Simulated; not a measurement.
# SrFeO3 (Pm-3m): from the listed cell to zero pressure, part 3 of 3

Aim: the volume at which the pressure of SrFeO3 (Pm-3m) vanishes.

DFT PBE+U (U_eff = 4 eV on Fe 3d), scalar-relativistic, plane waves, PAW. Earlier steps stand in the parts before.

## Step 5: The same volume, run 4

input.yaml reads:

```yaml
crystal:
  lattice:
    - [3.8874619503, 0.0, 0.0]
    - [0.0, 3.8874619503, 0.0]
    - [0.0, 0.0, 3.8874619503]
  atoms:
    - { symbol: Sr, position: [0.0, 0.0, 0.0] }
    - { symbol: Fe, position: [0.5, 0.5, 0.5], spin: 3.83 }
    - { symbol: O, position: [0.0, 0.5, 0.5] }
    - { symbol: O, position: [0.5, 0.0, 0.5] }
    - { symbol: O, position: [0.5, 0.5, 0.0] }
basis:
  ecutwfc: 300
  ecutrho_ratio: 4
kpoints:
  mp_grid: { grid: [4, 4, 4] }
hamiltonian:
  xc: pbe
  hubbard: { sites: [{ species: Fe, l: d, u_eff: 4.0 }] }
scf:
  occupations: { method: gaussian, width: 0.05 }
  lower_state_search: "off"
output:
  forces: true
  stress: true
  eigenvalues: true
  populations: true
  hubbard: { sites: [{ species: Fe, l: d }] }
magnetization:
  spin_polarized: true
checkpoint:
  read: start.run
  write: ck
  compress: false
  write_wavefunctions: false
  write_every: 100000
```

It reads its starting density from start.run, saved by an earlier run on this cell.

The run is started by

```
$ dft run input.yaml --threads 2 --pin off --max-ram 5120MiB --backend cpu --events-out ev --progress --plain --runs-dir out
```

What it wrote:

```text
Warning: basis.ecutwfc = 300 eV is below the records' recommended 420 eV, and the density's cutoff is lower with it unless basis.ecutrho_ratio is high enough to keep the records' density cutoff: compare with a run at a higher cutoff
Warning: basis.ecutrho_ratio = 4 (ecutrho = 1200 eV) is below the records' recommended 1680 eV
Warning: checkpoint.read: spin seed differs: saved 4f4858a5066f…, current 448b2d5afad4…; the loaded state replaces the seed-built initial guess (but the starting_ns of a DFT+U solve that opens without the state's occupation matrices), so the run may converge into the producing seed's basin, or, where the symmetry group that follows from this deck's starting moments and starting_ns does not hold the saved magnetisation, lose that magnetisation at its first build. Where atoms have moved since the state was saved, this difference can also decide whether moments are moved with them. A self-consistent run of this deck without the state starts from its starting moments and, under a DFT+U term, its starting_ns
Warning: RAYON_NUM_THREADS=2 ignored (pool sized by the plan → 2); use --threads N
Sr: projections on atomic orbitals take those of the free atom [Ar 3d10] 4s2 4p6 5s2, of charge +0.00 (hamiltonian.pseudopotentials.projection_atoms); the dataset's partial waves leave at most 2.8e-6 of an orbital's norm unspanned inside its sphere
Fe: projections on atomic orbitals take those of the free atom [Ne] 3s2 3p6 3d6 4s2, of charge +0.00 (hamiltonian.pseudopotentials.projection_atoms); the dataset's partial waves leave at most 1.1e-6 of an orbital's norm unspanned inside its sphere
O: projections on atomic orbitals take those of the free atom [He] 2s2 2p4, of charge +0.00 (hamiltonian.pseudopotentials.projection_atoms); the dataset's partial waves leave at most 1.9e-8 of an orbital's norm unspanned inside its sphere
Engine: dft, aarch64-unknown-linux-gnu
Pseudopotentials: kind: paw
Pseudopotential: Sr, paw, valence charge 10, recommended cutoff 420 eV (normal), Sr.paw
Pseudopotential: Fe, paw, valence charge 16, recommended cutoff 420 eV (normal), Fe.paw
Pseudopotential: O, paw, valence charge 6, recommended cutoff 420 eV (normal), O.paw
Functional definition: PBE
  parameter kappa = 0.804
  parameter beta = 0.06672455060314922
  exchange = pbe_x(kappa = kappa, mu = beta*pi^2/3)
  correlation = pbe_c(beta = beta)
Crystal: 5 atoms, lattice volume = 58.749 Å³
Basis set: ecut = 300 eV, 739 PW (Γ), exchange–correlation on 48×48×48 points (8 copies of the dense FFT grid, shifted against one another)
Bands: 29, of which v1, the nominal top of the filled ones, is band 22 counted from 1 (21 counted from 0)
Symmetry: 48 space group operations
Space group: Pm-3m (ITA 221), of the structure as read, at distance tolerance 3.9e-5 Å
Magnetic group: BNS 221.92 (UNI 1594), of the structure as read, at distance tolerance 3.9e-5 Å
k-points: 10 of 64
Non-local potential: Sr, projectors of the file, l = 0: 3, l = 1: 2, l = 2: 2
Non-local potential: Fe, projectors of the file, l = 0: 3, l = 1: 2, l = 2: 3, l = 3: 1
Non-local potential: O, projectors of the file, l = 0: 2, l = 1: 2, l = 2: 1
PAW form: soft (Blöchl's): semilocal exchange-correlation on the pseudo side does not see the compensation charge
PAW one-centre angular grid: Sr, 110 points (default); XC on 64 Gauss nodes
PAW one-centre angular grid: Fe, 590 points (default); XC on 64 Gauss nodes
PAW one-centre angular grid: O, 110 points (default); XC on 64 Gauss nodes
Initial density: read from a saved state, or passed on in memory by an earlier SCF of this step, an earlier step, the calling program or the single point that the run made first
Stability of the state it starts from, as read at its close in the collinear treatment: not read negative (Ritz values of 1 − χ₀K, real part plus size of imaginary part, from 0.74 to 0.85, by its mixing steps under the symmetry group of the SCF that read it); its run was given moments
Starting moments: Σ|m| = 3.83 μB on 1 of 5 sites; this step starts from the density that it was given
Initial wavefunctions: pseudopotential atomic-orbital guess
Functional: x = pbe(κ = 0.804, μ = 0.2195149727645171), c = pbe(β = 0.06672455060314922)
iter 1 solved again at ethr=8.15e-6 eV; its pass at ethr=3.10e-3 eV (dr2=3.59e-3 eV) is discarded
SCF iter   1: F=—  HF=-9725.114397 eV  |F-HF|=—  |Δ(HF+E_count)|=         —  Δρ=2.90e-3 (↑1.99e-3 ↓2.90e-3)  dr2=1.89e-3  dr2_m=2.85e-3  M=4.000 μB ∫|m|=4.232 μB  β_m=0.30  ethr=8.15e-6  ⟨swp⟩=2.5  Hψ=3699  notcnv=0
preconditioner: auto → Resta (q_TF=auto, 2.600 Å⁻¹)  ε∞=5.6  [insulator: Δε(μ)=0.118 eV  Ē_g=13.220 eV  σ=0.050 eV  W_gap=0.70  n_scr=18 (ndim 8)  ℏωp=28.2 eV  f_vac=0.000  D(μ)=2.72/eV (n_scr^D=26)  ε∞_Penn≈5.6]
spin=Collinear: Resta preconditioning applied to the charge; magnetization (m = ρ↑ − ρ↓) channel mixes plain (no charge-response kernel on spin).
SCF iter   2: F=—  HF=-9725.114675 eV  |F-HF|=—  |Δ(HF+E_count)|=   2.78e-4  Δρ=1.76e-3 (↑1.76e-3 ↓1.59e-3)  dr2=1.70e-4  dr2_m=1.41e-3  M=4.000 μB ∫|m|=4.231 μB  β_m=0.46  ethr=4.29e-6  ⟨swp⟩=1.6  Hψ=695  notcnv=0
SCF iter   3: F=—  HF=-9725.115152 eV  |F-HF|=—  |Δ(HF+E_count)|=   4.77e-4  Δρ=1.32e-3 (↑7.83e-4 ↓1.32e-3)  dr2=4.35e-4  dr2_m=5.41e-4  M=4.000 μB ∫|m|=4.235 μB  β_m=0.58  ethr=3.87e-7  ⟨swp⟩=2.0  Hψ=981  notcnv=0
SCF iter   4: F=—  HF=-9725.115308 eV  |F-HF|=—  |Δ(HF+E_count)|=   1.57e-4  Δρ=1.77e-4 (↑1.25e-4 ↓1.77e-4)  dr2=4.19e-6  dr2_m=1.06e-5  M=4.000 μB ∫|m|=4.238 μB  β_m=0.79  ethr=3.87e-7  ⟨swp⟩=2.0  Hψ=906  notcnv=0
SCF iter   5: F=—  HF=-9725.115316 eV  |F-HF|=—  |Δ(HF+E_count)|=   7.41e-6  Δρ=1.31e-5 (↑9.72e-6 ↓1.31e-5)  dr2=1.14e-7  dr2_m=4.17e-8  M=4.000 μB ∫|m|=4.239 μB  β_m=0.83  ethr=9.52e-9  ⟨swp⟩=2.0  Hψ=924  notcnv=0
SCF iter   6: F=-9725.115316 eV  HF=-9725.115316 eV  |F-HF|=1.47e-9  |Δ(HF+E_count)|=   3.28e-8  Δρ=3.87e-6 (↑2.99e-6 ↓3.87e-6)  dr2=1.43e-8  dr2_m=4.13e-9  M=4.000 μB ∫|m|=4.239 μB  ethr=2.27e-10  ⟨swp⟩=5.2  Hψ=2122  notcnv=0
SCF 1 converged in 6 iterations: F = -9725.115316 eV  dr2 = 1.43e-8
SCF converged after 6 iterations
Magnetization: 4.0000 μB (24.0000 up, 20.0000 down)
Absolute magnetization: 4.2528 μB (∫|ρ↑−ρ↓|, with the PAW one-centre terms)
Spin contamination: 0.2045 ħ² per cell (⟨S²⟩ above its minimum at these occupations)
Per-site moments (μB) at R_I (Å): [(0.007454909433535778, 1.1339009164979972), (3.489427203938073, 0.8017890272493751), (0.04819828577398945, 0.8017890272493751), (0.04819828577398795, 0.8017890272493751), (0.04819828577398844, 0.8017890272493751)]
Free energy (F): -9725.115316 eV
Harris-Foulkes:  -9725.115316 eV  (|F-HF|=1.47e-9)
Internal energy: -9725.111897 eV  (E = F + TS)
E sigma→0 (E₀):  -9725.113607 eV
Entropy (-TS):   -0.003418 eV (-0.684 meV/atom)
Fermi energy:    10.244394 eV
--- Per-component energies (eV) ---
  E_band       = -398.447352
  E_kinetic    = 1118.417450
  E_local      = -4421.677178  (includes V_loc(G=0)·N_el)
  E_nonlocal   = 564.957339
  E_hartree    = 1698.055014
  E_xc         = -514.318239
  E_vxc        = -598.522335  (∫ρ·V_xc dr)
  E_hubbard    = 2.110886  (on-site DFT+U / exact-exchange correction)
  E_vhub       = -7.532296  (the Hubbard potential's part of the band-sum identity)
  E_paw        = -4535.398118  (= ΣΔE_a)
  E_vpaw       = -450.239900  (= ΣTr[D̂ρ^β])
  E_aug_tail   = 0.034304  (compensation charges beyond the density's cutoff)
  E_ewald      = -3637.293355
  E_smearing   = -0.003418  (= −TS)
  E_closure    = -0.000000  (closes the sum)
  Σ components = -9725.115316   (vs F -9725.115316, Δ=0.00e0)
--- Forces (eV/Å), atoms counted from 1 ---
  atom   1  Sr    -0.00000000     0.00000000     0.00000000
  atom   2  Fe     0.00000000    -0.00000000     0.00000000
  atom   3  O      0.00000000     0.00000000     0.00000000
  atom   4  O      0.00000000    -0.00000000     0.00000000
  atom   5  O      0.00000000    -0.00000000    -0.00000000
  max |Σ_I F_I| component: 7.13e-29 eV/Å
--- Stress (GPa, compression-positive) ---
       -0.008990       0.000000       0.000000
       -0.000000      -0.008990       0.000000
        0.000000       0.000000      -0.008990
  P = ⅓ Tr σ = -0.0090 GPa (-0.090 kbar)
--- Band table (eV; the first three rows and the last of 20) ---
  k-point 0 ↑: bands = ["-81.3972", "-47.3199", "-47.3199", "-47.3199", "-22.6043", "-8.1804", "-6.9316", "-6.9316", "-4.6058", "-4.6058", "-4.6058", "3.4640", "3.4640", "3.4640", "5.3923", "5.3923", "5.9136", "5.9136", "5.9136", "8.6012", "8.6012", "8.6012", "9.2918", "9.2918", "9.2918", "15.5214", "15.5214", "16.0374", "18.0378"]
  k-point 1 ↑: bands = ["-81.3968", "-47.3148", "-47.3148", "-47.3134", "-22.5914", "-8.1693", "-6.9944", "-6.9062", "-4.5786", "-4.5786", "-4.3413", "3.3282", "3.3282", "3.4874", "3.4907", "5.4050", "6.0001", "6.0001", "7.2230", "8.2323", "8.6595", "8.6595", "9.1576", "9.1785", "9.1785", "16.4406", "16.4418", "17.4094", "18.1419"]
  k-point 2 ↑: bands = ["-81.3965", "-47.3125", "-47.3125", "-47.3093", "-22.5785", "-8.2238", "-6.9336", "-6.8843", "-4.5511", "-4.5511", "-4.1246", "2.5340", "3.2030", "3.2030", "3.5078", "5.4059", "6.0170", "6.0170", "7.3196", "7.8761", "8.8397", "8.8397", "8.9606", "8.9606", "9.3837", "17.3891", "17.5640", "18.2539", "19.5745"]
  k-point 9 ↓: bands = ["-76.9139", "-42.9467", "-42.9467", "-42.9467", "-22.5313", "-6.7944", "-6.7944", "-6.7944", "-4.8548", "-4.8548", "-4.8548", "3.6269", "5.6212", "5.6212", "6.4550", "6.4550", "6.4550", "10.0250", "10.0250", "10.0250", "12.3207", "12.3207", "12.3207", "14.6817", "14.6817", "17.0074", "17.0074", "17.0074", "19.9169"]
Occupation matrices written to <dir>
--- Löwdin populations: 5 sites ---
  site symbol       q [e]    m [muB]
     0     Sr      8.2958     0.0135
     1     Fe     14.4900     3.6017
     2      O      6.9551     0.1142
     3      O      6.9551     0.1142
     4      O      6.9551     0.1142
  spilling = 0.007925 (of n_electrons = 44.000000)
--- Occupation matrices: 1 shell (run DFT+U table (all-electron-ortho-atomic); ε = 2.36e-3) ---
  Fe1 d_3D: site group Oh (m-3m)
  Fe1 d_3D up     Tr n = 4.7674  λ = 0.888 0.888 0.997 0.997 0.997  [2× z2 0.50 (Eg 1.00) Eg(1.00) | 3× xz 0.33 (T2g 1.00) T2g(1.00)]
  Fe1 d_3D dn     Tr n = 1.1096  λ = 0.177 0.177 0.177 0.290 0.290  [3× xz 0.33 (T2g 1.00) T2g(1.00) | 2× z2 0.50 (Eg 1.00) Eg(1.00)]
  Tr n, λ and their labels are of the run-group-symmetrised matrices; stabiliser: 48 of 96 elements of G0×{1,Θ} (closed), max defect 2.4e-15 at τ = 5.0e-4
```

Wall time 1.7 s (2 threads of Arm Neoverse V1, shared host); peak memory 0.32 GiB.

This gives: volume 11.750 Å³/atom, pressure -0.01 GPa, no gap, moments in the atoms' spheres Fe 3.49 μB.

## Step 6: The runs together

| run | functional | volume (Å³/atom) | pressure (GPa) | energy from the first of its functional (meV/atom) | k mesh |
| --- | --- | --- | --- | --- | --- |
| 1 | PBE | 11.226 | 6.60 | 0.0 | 4×4×4 |
| 2 | PBE | 11.226 | 7.00 | -12.7 | 6×6×6 |
| 3 | PBE | 11.750 | -0.03 | -23.6 | 6×6×6 |
| 4 | PBE | 11.750 | -0.01 | -5.2 | 4×4×4 |

## Step 7: Summary of results

This closing draws on all 3 parts. Changes of volume or cell count from the first structure of part 1.

| quantity | value |
| --- | --- |
| volume | 11.750 Å³/atom |
| pressure | -0.01 GPa |
| conventional cell | a = 3.887 Å, b = 3.887 Å, c = 3.887 Å, α = 90.00°, β = 90.00°, γ = 90.00° |
| gap on the mesh | none (metal) |
| moments in the spheres | Fe 3.49 μB |

In words: The volume went from 11.23 to 11.75 Å³/atom (+4.7 %), where 0.01 GPa is left. Only the order of the starting moments is followed; others weren't tried in this session. Open d and f shells can converge to several self-consistent states; these numbers belong to the ones reached here.

These runs use a low cutoff (300 eV) and a coarse mesh on purpose, to show what cheap settings give: their numbers aren't properties of the material.
